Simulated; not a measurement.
Hf2Ga:

```
Hf Ga
1.0
    -3.27810    3.27810    2.64700
     3.27810   -3.27810    2.64700
     3.41190    3.41190   -2.64700
Hf Ga
4 2
Direct
  0.34000 0.16000 0.50000
  0.84000 0.34000 0.18000
  0.66000 0.84000 0.50000
  0.16000 0.66000 0.82000
  0.25000 0.25000 0.00000
  0.75000 0.75000 0.00000
```

The cell isn't the ideal one: strained by +4 %.

| Item | Value |
| --- | --- |
| Program | unnamed code |
| Task | relaxation of the atoms |
| Functional | PBE |
| Potentials or basis | built-in PAW |
| Cutoff | 420 eV (not typed: the program's choice for these potentials) |
| k mesh | 5 × 5 × 5 |
| Occupations | fermi-dirac, width 0.05 eV |
| Spin | no spin polarisation |

At the start: volume 19.74 Å³/atom.

Task: Where does the relaxation end?

Result: Over 4 steps the energy falls by 12.4 meV/atom; space group Fmmm (No. 69, to 0.05 Å).

The path:
```tsv
step	energy change (eV)	largest force (eV/Å)
1	0.0000	0.8404
2	-0.0702	0.2179
3	-0.0742	0.0129
4	-0.0742	0.0128
```

Final structure:
```yaml
crystal:
  lattice:
    - [-3.27810, 3.27810, 2.64700]
    - [3.27810, -3.27810, 2.64700]
    - [3.41190, 3.41190, -2.64700]
  atoms:
    - { symbol: Hf, position: [0.34241, 0.15759, 0.50000] }
    - { symbol: Hf, position: [0.84807, 0.34807, 0.19613] }
    - { symbol: Hf, position: [0.65759, 0.84241, 0.50000] }
    - { symbol: Hf, position: [0.15193, 0.65193, 0.80387] }
    - { symbol: Ga, position: [0.25000, 0.25000, 0.00000] }
    - { symbol: Ga, position: [0.75000, 0.75000, 0.00000] }
```

Caveat: the thresholds are loose for stress.

Cost: the PBE relaxation behind this (6 atoms in its input) took 35 s of wall time on 2 threads of Arm Neoverse V2, with a peak memory of 0.55 GiB. The command was `dft run input.yaml --threads 2 --pin off --max-ram 5632MiB --backend cpu --events-out ev --progress --plain --runs-dir out`. The host was shared, and the program was a development build.
